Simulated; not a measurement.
# The series with 28 electrons, Ni to Hs⁸⁰⁺

An exercise on one series of results from a longer session: the logs are not shown, and one member is left open.

Method: Dirac Kohn-Sham, LDA (Slater exchange, Perdew-Wang correlation), spin-unpolarised, spherical densities, finite nucleus; open shells fill j = l - 1/2 first. Code: a radial shooting solver on a logarithmic mesh, Libxc functionals.

## The system

| Quantity | Value |
| --- | --- |
| electrons | 28 |
| ions | Ni, Kr⁸⁺, Ru¹⁶⁺, Te²⁴⁺, Nd³²⁺, Er⁴⁰⁺, Os⁴⁸⁺, Po⁵⁶⁺, U⁶⁴⁺, Fm⁷²⁺, Hs⁸⁰⁺ |
| configuration | NIST ground configuration of each |

Set-up of the first run:

Settings of this run:

```text
Z 28
configuration [Ar] 3d8 4s2
relativity Dirac
functional lda,pw
spin unpolarised
j_filling energy
nucleus finite rms 3.7757 fm
c 137.035999084
```

Steps of the session up to this table: Ni, [Ar] 3d8 4s2; Kr⁸⁺, [Ar] 3d10; Ru¹⁶⁺, [Ar] 3d10; Te²⁴⁺, [Ar] 3d10; Nd³²⁺, [Ar] 3d10; Er⁴⁰⁺, [Ar] 3d10; Os⁴⁸⁺, [Ar] 3d10; Po⁵⁶⁺, [Ar] 3d10; U⁶⁴⁺, [Ar] 3d10; Fm⁷²⁺, [Ar] 3d10; Hs⁸⁰⁺, [Ar] 3d10.

One of the session's tables, all rows but one given; the rest of the session is left out.

```
  ion  E (hartree)  ε(3s1/2) (eV)  ε(3p1/2) (eV)  ε(3p3/2) (eV)  ε(3d3/2) (eV)
   Ni  -1518.10291        -110.45        -72.710        -70.490         -9.266
 Kr⁸⁺  -2768.42238        -397.47        -334.64        -326.60        -216.30
Ru¹⁶⁺  -4431.80292        -923.77        -832.11        -809.17        -646.91
Te²⁴⁺  -6522.09989        -1669.0        -1546.5        -1493.0        -1278.4
Nd³²⁺   -9059.9820        -2642.8        -2487.1        -2378.1        -2110.4
Er⁴⁰⁺  -12073.1276        -3860.9        -3669.5        -3467.0        -3145.1
Os⁴⁸⁺            ?              ?              ?              ?              ?
Po⁵⁶⁺  -19685.7981        -7127.1        -6854.4        -6271.5        -5836.8
 U⁶⁴⁺  -24402.0887        -9247.5        -8928.8        -7997.2        -7503.1
Fm⁷²⁺  -29844.5180       -11766.9       -11399.3        -9946.5        -9390.8
Hs⁸⁰⁺  -36151.6249       -14771.2       -14358.0       -12126.4       -11506.7
```

**Question.** Estimate the row for Os⁴⁸⁺.

**Answer.** E (hartree): -15598.5471; ε(3s1/2) (eV): -5345.5; ε(3p1/2) (eV): -5115.3; ε(3p3/2) (eV): -4763.3; ε(3d3/2) (eV): -4385.8. In the column «E (hartree)» it lies between Po⁵⁶⁺ (-19685.7981) and Er⁴⁰⁺ (-12073.1276).

What this shows: From Ni to Hs⁸⁰⁺ the 3d5/2 level deepens by a factor 1230 and shrinks by a factor 9.10. The order of these tabulated levels, which need not hold every outer shell, does not change along the series.

Time and hardware: 11 timed runs behind this took 0.07 to 0.1 s of wall time each (median 0.08 s), on one thread (processor not recorded).
